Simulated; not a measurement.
# CH₆InNSi: a spread of methods and bases

Aim: run CH₆InNSi under a spread of inputs, and see what each costs and gives.

Method: the settings change from run to run; program: unnamed code, Gaussian basis.

### 1 The geometry

An earlier PBE0-D4 in a triple-zeta def2 set relaxation fixed the geometry. In takes a core potential in def2 sets; no spin-orbit term is included.

10 atoms, charge 0, spin multiplicity 1.

Atoms are counted from 1 here; the program's logs count them from 0.

Bond lengths: Si1–C2 1.876 Å, Si1–H5 1.489 Å, Si1–H6 1.487 Å, Si1–H7 1.501 Å, C2–N3 1.450 Å, C2–H8 1.100 Å, C2–H10 1.102 Å, N3–In4 2.104 Å, N3–H9 1.014 Å. Angles: C2–Si1–H5 114.2°, C2–Si1–H6 111.0°, C2–Si1–H7 107.2°, H5–Si1–H6 109.4°, H5–Si1–H7 107.9°, H6–Si1–H7 106.9°, Si1–C2–N3 107.7°, Si1–C2–H8 107.4°, Si1–C2–H10 109.8°, N3–C2–H8 112.4°, N3–C2–H10 113.8°, H8–C2–H10 105.6°, C2–N3–In4 132.6°, C2–N3–H9 111.1°, In4–N3–H9 116.0°.

### 2 PBE-QIDH/def2-TZVP

This run has high accuracy.

in.yaml reads:

```yaml
crystal:
  periodic: [false, false, false]
  atoms:
    - {symbol: Si, position_ang: [-1.203106, 0.234044, -0.372546]}
    - {symbol: C, position_ang: [0.531490, 0.641767, 0.215198]}
    - {symbol: N, position_ang: [1.215128, -0.611574, 0.471075]}
    - {symbol: In, position_ang: [1.028936, -2.532004, -0.368723]}
    - {symbol: H, position_ang: [-1.905617, 1.367455, -1.035569]}
    - {symbol: H, position_ang: [-2.037632, -0.277523, 0.746802]}
    - {symbol: H, position_ang: [-1.082425, -0.880084, -1.370617]}
    - {symbol: H, position_ang: [0.434805, 1.259495, 1.120575]}
    - {symbol: H, position_ang: [1.982457, -0.482433, 1.121477]}
    - {symbol: H, position_ang: [1.035964, 1.280846, -0.527682]}
basis:
  gaussian: {orbitals: def2-TZVP}
hamiltonian: {xc: {name: PBE-QIDH}}
accuracy: high
```

Run with:

```
$ dft run in.yaml --threads 4 --pin off --events-out ev --progress --plain --max-ram 10444MiB
```

What it wrote:

```text
Functional definition: PBE-QIDH
  name "PBE-QIDH"
  cite "Brémond, Sancho-García, Pérez-Jiménez & Adamo, J. Chem. Phys. 141, 031101 (2014) doi:10.1063/1.4890314"
  cite "Perdew, Burke & Ernzerhof, Phys. Rev. Lett. 77, 3865 (1996) doi:10.1103/PhysRevLett.77.3865"
  parameter a = 3^(-1/3)
  parameter c = 1/3
  exchange = (1 - a)*pbe_x + a*exact_x
  correlation = (1 - c)*pbe_c + c*(mp2_os + mp2_ss)
3596 factors; integrals over basis functions are off by at most 3.8e-9 eV
mean field evaluation 1: about -15648.2963 eV, gradient 5.2e1 eV
mean field evaluation 2: about -15648.3935 eV, gradient 5.2e1 eV
mean field evaluation 4: about -15654.5245 eV, gradient 6.5e0 eV
mean field evaluation 8: about -15654.6514 eV, gradient 4.8e-1 eV
mean field evaluation 16: about -15654.6531 eV, gradient 4.1e-4 eV
mean field -15654.65311129 eV, -575.2978907349 hartree, gradient 3.6e-8 eV, S^2 0.000000; 0 other end points of the search recorded, 0 dependent functions left out
11 core orbitals not correlated: weight in the atoms' cores, before any rotation towards them, 1.000 or more for the frozen orbitals, at most 0.000 for the correlated occupied ones
reference -15654.65311280 eV, -575.2978907903 hartree; 16, 16 occupied and 158, 158 virtual orbitals, 3596 factors
second order -23.83118271 eV of doubles, -0.00000000 eV of singles
Total energy: -15662.59684037 eV, -575.5898173941 hartree
```

It took 14 s on 4 threads of Arm Neoverse V1, shared host; peak memory 1.1 GiB.

### 3 B97/def2-mTZVPP

Set apart from the defaults: multiplicity 3, restricted open-shell orbitals, coordinates scaled by 1.25.

in.yaml reads:

```yaml
crystal:
  periodic: [false, false, false]
  atoms:
    - {symbol: Si, position_ang: [-1.503883, 0.292555, -0.465683]}
    - {symbol: C, position_ang: [0.664363, 0.802209, 0.268998]}
    - {symbol: N, position_ang: [1.518910, -0.764468, 0.588844]}
    - {symbol: In, position_ang: [1.286170, -3.165005, -0.460903]}
    - {symbol: H, position_ang: [-2.382021, 1.709318, -1.294461]}
    - {symbol: H, position_ang: [-2.547041, -0.346903, 0.933502]}
    - {symbol: H, position_ang: [-1.353031, -1.100105, -1.713271]}
    - {symbol: H, position_ang: [0.543507, 1.574369, 1.400719]}
    - {symbol: H, position_ang: [2.478072, -0.603041, 1.401846]}
    - {symbol: H, position_ang: [1.294955, 1.601058, -0.659603]}
basis:
  gaussian: {orbitals: def2-mTZVPP}
magnetization: {spin_polarized: false, initial_magnetization: 2}
hamiltonian: {xc: {name: B97}}
output: {forces: true}
```

Launched as before.

What it wrote:

```text
Functional definition: B97
  name "B97"
  cite "Becke, J. Chem. Phys. 107, 8554 (1997) doi:10.1063/1.475007"
  parameter cx = 0.1943
  parameter cx0 = 0.8094
  parameter cx1 = 0.5073
  parameter cx2 = 0.7481
  parameter css0 = 0.1737
  parameter css1 = 2.3487
  parameter css2 = -2.4868
  parameter cos0 = 0.9454
  parameter cos1 = 0.7471
  parameter cos2 = -4.5961
  exchange = spin_sum(e_x_unif_s*poly(b97_u_x, cx0, cx1, cx2)) + cx*exact_x
  correlation = spin_sum(e_c_pw_same_spin*poly(b97_u_same, css0, css1, css2))
      + integral(e_c_pw_opposite_spin*poly(b97_u_opposite, cos0, cos1, cos2))
1364 factors; integrals over basis functions are off by at most 8.4e-4 eV
mean field evaluation 1: about -15644.9183 eV, gradient 7.5e1 eV
mean field evaluation 2: about -15644.9272 eV, gradient 7.5e1 eV
mean field evaluation 4: about -15663.0992 eV, gradient 2.8e1 eV
mean field evaluation 8: about -15666.4672 eV, gradient 7.2e0 eV
mean field evaluation 16: about -15666.7435 eV, gradient 1.2e-1 eV
mean field evaluation 32: about -15666.7440 eV, gradient 2.1e-4 eV
mean field evaluation 64: about -15666.6633 eV, gradient 1.2e0 eV
mean field evaluation 96: about -15646.9895 eV, gradient 2.3e1 eV
mean field -15666.74403619 eV, -575.7422240296 hartree, gradient 4.0e-6 eV, S^2 2.000000; 9 other end points of the search recorded, 0 dependent functions left out
the calculation of the forces begins
reference -15666.74409375 eV, -575.7422261449 hartree; 28, 26 occupied and 108, 110 virtual orbitals, 1364 factors
Total energy: -15666.74409375 eV, -575.7422261449 hartree
Atom 0 at    -1.503883     0.292555    -0.465683 Å, force    -0.277548    -0.525468    -0.293343 eV/Å
Atom 1 at     0.664363     0.802209     0.268998 Å, force     0.099630     1.912051     0.588862 eV/Å
Atom 2 at     1.518910    -0.764468     0.588844 Å, force     1.803254     3.009613     1.992124 eV/Å
Atom 3 at     1.286170    -3.165005    -0.460903 Å, force     0.057080     0.100200     0.047550 eV/Å
Atom 4 at    -2.382021     1.709318    -1.294461 Å, force     1.561925    -2.297495     1.442966 eV/Å
Atom 5 at    -2.547041    -0.346903     0.933502 Å, force     1.794709     1.143104    -2.285393 eV/Å
Atom 6 at    -1.353031    -1.100105    -1.713271 Å, force    -0.162793     2.244699     2.067693 eV/Å
Atom 7 at     0.543507     1.574369     1.400719 Å, force     0.515663    -2.567292    -3.525314 eV/Å
Atom 8 at     2.478072    -0.603041     1.401846 Å, force    -3.543977    -0.273172    -2.913411 eV/Å
Atom 9 at     1.294955     1.601058    -0.659603 Å, force    -1.847943    -2.746240     2.878265 eV/Å
Dipole moment:     0.177259     0.350011     0.179687 e Å
```

Run time: 28 s. Hardware: 4 threads of Arm Neoverse V1, shared host; peak memory 0.61 GiB.

Largest force 4.596 eV/Å, dipole 2.07 D.

### 4 r2SCAN/x2c-TZVPPall

This run has rVV10 dispersion.

in.yaml reads:

```yaml
crystal:
  periodic: [false, false, false]
  atoms:
    - {symbol: Si, position_ang: [-1.203106, 0.234044, -0.372546]}
    - {symbol: C, position_ang: [0.531490, 0.641767, 0.215198]}
    - {symbol: N, position_ang: [1.215128, -0.611574, 0.471075]}
    - {symbol: In, position_ang: [1.028936, -2.532004, -0.368723]}
    - {symbol: H, position_ang: [-1.905617, 1.367455, -1.035569]}
    - {symbol: H, position_ang: [-2.037632, -0.277523, 0.746802]}
    - {symbol: H, position_ang: [-1.082425, -0.880084, -1.370617]}
    - {symbol: H, position_ang: [0.434805, 1.259495, 1.120575]}
    - {symbol: H, position_ang: [1.982457, -0.482433, 1.121477]}
    - {symbol: H, position_ang: [1.035964, 1.280846, -0.527682]}
basis:
  gaussian: {orbitals: x2c-TZVPPall}
hamiltonian: {xc: {name: r2SCAN}, dispersion: rvv10}
```

Same command.

What it wrote:

```text
Functional definition: r2SCAN+rVV10
  name "r2SCAN+rVV10"
  cite "Furness, Kaplan, Ning, Perdew & Sun, J. Phys. Chem. Lett. 11, 8208 (2020) doi:10.1021/acs.jpclett.0c02405"
  cite "Furness, Kaplan, Ning, Perdew & Sun, J. Phys. Chem. Lett. 11, 9248 (2020) doi:10.1021/acs.jpclett.0c03077"
  cite "Vydrov & Van Voorhis, J. Chem. Phys. 133, 244103 (2010) doi:10.1063/1.3521275"
  cite "Sabatini, Gorni & de Gironcoli, Phys. Rev. B 87, 041108(R) (2013) doi:10.1103/PhysRevB.87.041108"
  cite "Ning et al., Phys. Rev. B 106, 075422 (2022) doi:10.1103/PhysRevB.106.075422"
  parent "r2scan"
  parameter k0 = 0.174
  parameter k1 = 0.065
  parameter a1 = 4.9479
  exchange = r2scan_x(k0 = k0, k1 = k1, a1 = a1)
  correlation = r2scan_c + rvv10(11.95, 0.0093)
1544 factors; their error is unknown
mean field evaluation 1: about -170534.5226 eV, gradient 7.7e1 eV
mean field evaluation 2: about -170382.5714 eV, gradient 2.1e2 eV
mean field evaluation 4: about -170547.3373 eV, gradient 1.6e1 eV
mean field evaluation 8: about -170547.8700 eV, gradient 1.5e-1 eV
mean field evaluation 16: about -170547.8486 eV, gradient 1.3e-3 eV
mean field -170547.84856711 eV, -6267.5178333574 hartree, gradient 4.7e-5 eV, S^2 0.000000; 0 other end points of the search recorded, 0 dependent functions left out
reference -170547.84858053 eV, -6267.5178338508 hartree; 41, 41 occupied and 207, 207 virtual orbitals, 1544 factors
Total energy: -170547.84858053 eV, -6267.5178338508 hartree
Relativity: scalar
```

Run time: 8.5 s. Hardware: 4 threads of Arm Neoverse V1, shared host; peak memory 0.41 GiB.

### 5 CAM-B3LYP/def2-TZVPP

This run has a grid of angular degree 47, D3(BJ) with three-body dispersion.

in.yaml, as its differences from that of step 4:

```diff
@@ -14,3 +14,4 @@
 basis:
-  gaussian: {orbitals: x2c-TZVPPall}
-hamiltonian: {xc: {name: r2SCAN}, dispersion: rvv10}
+  gaussian: {orbitals: def2-TZVPP, final_grid: {core_spheres: 20, valence_spheres: 16, degree: 47}}
+hamiltonian: {xc: {name: CAM-B3LYP}, dispersion: d3bjatm}
+output: {forces: true}
```

Same command.

What it wrote:

```text
Functional definition: CAM-B3LYP
  name "CAM-B3LYP"
  cite "Yanai, Tew & Handy, Chem. Phys. Lett. 393, 51 (2004) doi:10.1016/j.cplett.2004.06.011"
  cite "Iikura, Tsuneda, Yanai & Hirao, J. Chem. Phys. 115, 3540 (2001) doi:10.1063/1.1383587"
  cite "Becke, Phys. Rev. A 38, 3098 (1988) doi:10.1103/PhysRevA.38.3098"
  cite "Lee, Yang & Parr, Phys. Rev. B 37, 785 (1988) doi:10.1103/PhysRevB.37.785"
  cite "Vosko, Wilk & Nusair, Can. J. Phys. 58, 1200 (1980) doi:10.1139/p80-159"
  parameter alpha = 0.19
  parameter beta = 0.46
  parameter omega = 0.33/bohr
  parameter ac = 0.81
  # Exact exchange under (alpha + beta erf(omega r))/r, Becke's under what is left of 1/r.
  exchange = (1 - alpha - beta)*b88_x + beta*b88_x_sr(omega) + alpha*exact_x + beta*exact_x_lr(omega)
  correlation = (1 - ac)*vwn5_c + ac*lyp_c
1445 factors; their error is unknown
386 factors; integrals over basis functions are off by at most 1.8e-5 eV
mean field evaluation 1: about -15666.1587 eV, gradient 6.7e1 eV
mean field evaluation 2: about -15626.8436 eV, gradient 1.3e2 eV
mean field evaluation 4: about -15675.7489 eV, gradient 7.4e0 eV
mean field evaluation 8: about -15675.8612 eV, gradient 1.2e-1 eV
mean field evaluation 16: about -15675.9049 eV, gradient 6.5e-4 eV
mean field -15675.90490271 eV, -576.0788796645 hartree, gradient 2.2e-5 eV, S^2 0.000000; 0 other end points of the search recorded, 0 dependent functions left out
the calculation of the forces begins
reference -15675.90504473 eV, -576.0788848839 hartree; 27, 27 occupied and 211, 211 virtual orbitals, 1445 factors
Total energy: -15676.14385934 eV, -576.0876611588 hartree
Atom 0 at    -1.203106     0.234044    -0.372546 Å, force    -0.085044    -0.006158    -0.053556 eV/Å
Atom 1 at     0.531490     0.641767     0.215198 Å, force    -0.184464     0.230693    -0.055950 eV/Å
Atom 2 at     1.215128    -0.611574     0.471075 Å, force     0.136735    -0.119481     0.070743 eV/Å
Atom 3 at     1.028936    -2.532004    -0.368723 Å, force     0.053076    -0.004789     0.027113 eV/Å
Atom 4 at    -1.905617     1.367455    -1.035569 Å, force     0.074943    -0.109462     0.074450 eV/Å
Atom 5 at    -2.037632    -0.277523     0.746802 Å, force     0.082172     0.055614    -0.111892 eV/Å
Atom 6 at    -1.082425    -0.880084    -1.370617 Å, force    -0.024659     0.129286     0.108639 eV/Å
Atom 7 at     0.434805     1.259495     1.120575 Å, force     0.035463    -0.070944    -0.089020 eV/Å
Atom 8 at     1.982457    -0.482433     1.121477 Å, force    -0.052003    -0.028967    -0.057050 eV/Å
Atom 9 at     1.035964     1.280846    -0.527682 Å, force    -0.036218    -0.075794     0.086524 eV/Å
Dipole moment:     0.152383     0.036063     0.046353 e Å
```

Wall time 7 s (4 threads of Arm Neoverse V1, shared host); peak memory 0.86 GiB.

Largest force 0.301 eV/Å, dipole 0.78 D.

### 6 RPA/def2-mTZVP

in.yaml, as its differences from that of step 5:

```diff
@@ -14,4 +14,4 @@
 basis:
-  gaussian: {orbitals: def2-TZVPP, final_grid: {core_spheres: 20, valence_spheres: 16, degree: 47}}
-hamiltonian: {xc: {name: CAM-B3LYP}, dispersion: d3bjatm}
-output: {forces: true}
+  gaussian: {orbitals: def2-mTZVP}
+hamiltonian: {xc: {name: PBE}}
+correlation: {method: rpa}
```

Launched as before.

What it wrote:

```text
Functional definition: PBE
  name "PBE"
  cite "Perdew, Burke & Ernzerhof, Phys. Rev. Lett. 77, 3865 (1996) doi:10.1103/PhysRevLett.77.3865"
  parent pbe
  parameter kappa = 0.804
  parameter beta = 0.06672455060314922
  exchange = pbe_x(kappa = kappa, mu = beta*pi^2/3)
  correlation = pbe_c(beta = beta)
1167 factors; integrals over basis functions are off by at most 9.9e-4 eV
mean field evaluation 1: about -15653.3665 eV, gradient 8.4e1 eV
mean field evaluation 2: about -15653.3570 eV, gradient 8.4e1 eV
mean field evaluation 4: about -15666.6779 eV, gradient 2.5e1 eV
mean field evaluation 8: about -15669.5869 eV, gradient 1.0e0 eV
mean field evaluation 16: about -15669.5891 eV, gradient 5.5e-4 eV
mean field evaluation 32: about -15624.7190 eV, gradient 5.8e1 eV
mean field -15669.58905301 eV, -575.8467764693 hartree, gradient 5.8e-6 eV, S^2 0.000000; 1 other end points of the search recorded, 0 dependent functions left out
11 core orbitals not correlated: weight in the atoms' cores, before any rotation towards them, 1.000 or more for the frozen orbitals, at most 0.000 for the correlated occupied ones
reference -15617.04551820 eV, -573.9158371802 hartree; 16, 16 occupied and 87, 87 virtual orbitals, 1167 factors
Total energy: -15640.25313669 eV, -574.7687014288 hartree
```

Run time: 2.7 s. Hardware: 4 threads of Arm Neoverse V1, shared host; peak memory 0.26 GiB.

### 7 PBE0/x2c-TZVPPall

Options: charge +1, multiplicity 2, relativity set to none.

in.yaml, as its differences from that of step 6:

```diff
@@ -14,4 +14,6 @@
 basis:
-  gaussian: {orbitals: def2-mTZVP}
-hamiltonian: {xc: {name: PBE}}
-correlation: {method: rpa}
+  gaussian: {orbitals: x2c-TZVPPall}
+total_charge: 1
+magnetization: {spin_polarized: true, initial_magnetization: 1}
+hamiltonian: {xc: {name: PBE0}, pseudopotentials: {relativity: none}}
+output: {forces: true}
```

Same command.

What it wrote:

```text
Functional definition: PBE0
  name "PBE0"
  cite "Adamo & Barone, J. Chem. Phys. 110, 6158 (1999) doi:10.1063/1.478522"
  cite "Perdew, Burke & Ernzerhof, Phys. Rev. Lett. 77, 3865 (1996) doi:10.1103/PhysRevLett.77.3865"
  parent pbe
  parameter a = 0.25
  parameter kappa = 0.804
  parameter beta = 0.06672455060314922
  exchange = (1 - a)*pbe_x(kappa = kappa, mu = beta*pi^2/3) + a*exact_x
  correlation = pbe_c(beta = beta)
1673 factors; their error is unknown
mean field evaluation 1: about -163836.2736 eV, gradient 7.1e1 eV
mean field evaluation 2: about -163616.9260 eV, gradient 1.7e2 eV
mean field evaluation 4: about -163860.1953 eV, gradient 8.4e0 eV
mean field evaluation 8: about -163860.4577 eV, gradient 2.8e-1 eV
mean field evaluation 16: about -163860.4597 eV, gradient 1.4e-1 eV
mean field evaluation 32: about -163860.9470 eV, gradient 2.1e0 eV
mean field -163860.97910368 eV, -6021.7799130992 hartree, gradient 1.6e-5 eV, S^2 0.779621; 2 other end points of the search recorded, 0 dependent functions left out
the calculation of the forces begins
reference -163860.97913769 eV, -6021.7799143491 hartree; 41, 40 occupied and 207, 208 virtual orbitals, 1673 factors
WARN: the results are in doubt because the basis set is contracted for relativity, which is off
Total energy: -163860.97913769 eV, -6021.7799143491 hartree
Atom 0 at    -1.203106     0.234044    -0.372546 Å, force    -1.007417    -0.043674     0.092181 eV/Å
Atom 1 at     0.531490     0.641767     0.215198 Å, force     0.473977    -0.578667    -0.617273 eV/Å
Atom 2 at     1.215128    -0.611574     0.471075 Å, force    -2.161417    -5.200132    -1.256604 eV/Å
Atom 3 at     1.028936    -2.532004    -0.368723 Å, force     0.716913     6.264609     2.076086 eV/Å
Atom 4 at    -1.905617     1.367455    -1.035569 Å, force     0.256588    -0.120401     0.036913 eV/Å
Atom 5 at    -2.037632    -0.277523     0.746802 Å, force     0.243417     0.003308     0.074309 eV/Å
Atom 6 at    -1.082425    -0.880084    -1.370617 Å, force     0.259866    -0.200565    -0.304305 eV/Å
Atom 7 at     0.434805     1.259495     1.120575 Å, force     0.710246    -0.150182     0.035693 eV/Å
Atom 8 at     1.982457    -0.482433     1.121477 Å, force     0.435385     0.141347    -0.159397 eV/Å
Atom 9 at     1.035964     1.280846    -0.527682 Å, force     0.072442    -0.115642     0.022397 eV/Å
Dipole moment:     0.274324     0.300880     0.290638 e Å
In doubt: the basis set is contracted for relativity, which is off
```

Run time: 32 s. Hardware: 4 threads of Arm Neoverse V1, shared host; peak memory 1.6 GiB.

Largest force 6.638 eV/Å, ⟨S²⟩ 0.780. The log holds a warning on this run.

### 8 B2GP-PLYP/def2-mTZVP

in.yaml, as its differences from that of step 7:

```diff
@@ -14,6 +14,3 @@
 basis:
-  gaussian: {orbitals: x2c-TZVPPall}
-total_charge: 1
-magnetization: {spin_polarized: true, initial_magnetization: 1}
-hamiltonian: {xc: {name: PBE0}, pseudopotentials: {relativity: none}}
-output: {forces: true}
+  gaussian: {orbitals: def2-mTZVP}
+hamiltonian: {xc: {name: B2GP-PLYP}}
```

Same command.

What it wrote:

```text
Functional definition: B2GP-PLYP
  name "B2GP-PLYP"
  cite "Karton, Tarnopolsky, Lamère, Schatz & Martin, J. Phys. Chem. A 112, 12868 (2008) doi:10.1021/jp801805p"
  cite "Becke, Phys. Rev. A 38, 3098 (1988) doi:10.1103/PhysRevA.38.3098"
  cite "Lee, Yang & Parr, Phys. Rev. B 37, 785 (1988) doi:10.1103/PhysRevB.37.785"
  parameter a = 0.65
  parameter c = 0.36
  exchange = (1 - a)*b88_x + a*exact_x
  correlation = (1 - c)*lyp_c + c*(mp2_os + mp2_ss)
1167 factors; integrals over basis functions are off by at most 9.9e-4 eV
mean field evaluation 1: about -15646.5308 eV, gradient 5.4e1 eV
mean field evaluation 2: about -15646.6108 eV, gradient 5.4e1 eV
mean field evaluation 4: about -15653.2556 eV, gradient 8.6e0 eV
mean field evaluation 8: about -15653.4580 eV, gradient 5.4e-1 eV
mean field evaluation 16: about -15653.4599 eV, gradient 2.9e-4 eV
mean field -15653.45985218 eV, -575.2540392715 hartree, gradient 4.1e-6 eV, S^2 0.000000; 0 other end points of the search recorded, 0 dependent functions left out
11 core orbitals not correlated: weight in the atoms' cores, before any rotation towards them, 1.000 or more for the frozen orbitals, at most 0.000 for the correlated occupied ones
reference -15653.45998675 eV, -575.2540442167 hartree; 16, 16 occupied and 87, 87 virtual orbitals, 1167 factors
second order -16.14901623 eV of doubles, -0.00000000 eV of singles
Total energy: -15659.27363259 eV, -575.4676917607 hartree
```

It took 2.4 s on 4 threads of Arm Neoverse V1, shared host; peak memory 0.25 GiB.

### 9 All runs side by side

| level | charge | multiplicity | geometry | functions | energy (eV) | time |
| --- | --- | --- | --- | --- | --- | --- |
| PBE-QIDH/def2-TZVP | 0 | 1 | relaxed | 185 | -15662.597 | 14 s |
| B97/def2-mTZVPP | 0 | 3 | scaled | 136 | -15666.744 | 28 s |
| r2SCAN/x2c-TZVPPall | 0 | 1 | relaxed | 248 | -170547.849 | 8.5 s |
| CAM-B3LYP/def2-TZVPP | 0 | 1 | relaxed | 238 | -15676.144 | 7 s |
| RPA/def2-mTZVP | 0 | 1 | relaxed | 114 | -15640.253 | 2.7 s |
| PBE0/x2c-TZVPPall | 1 | 2 | relaxed | 248 | -163860.979 | 32 s |
| B2GP-PLYP/def2-mTZVP | 0 | 1 | relaxed | 114 | -15659.274 | 2.4 s |

### 10 What came out

| quantity | value |
| --- | --- |
| runs | 7 |
| quickest | B2GP-PLYP/def2-mTZVP, 2.4 s |
| slowest | PBE0/x2c-TZVPPall, 32 s |
| spread of total energies, same state and geometry | 154907.6 eV |

Run time spans a factor of 13, from B2GP-PLYP/def2-mTZVP to PBE0/x2c-TZVPPall. The jobs differ in tasks and options as well as level. The totals spread over 154908 eV; they can't be compared across methods or bases. Some of these runs are scalar-relativistic and others not, which shifts the totals of all-electron atoms past neon by eV; core potentials, where a basis has them, take the core out of the total altogether. At the PBE0-D4/def2-TZVP geometry and in the same state, runs without warnings or point charges leave forces up to 0.30 eV/Å (CAM-B3LYP/def2-TZVPP).
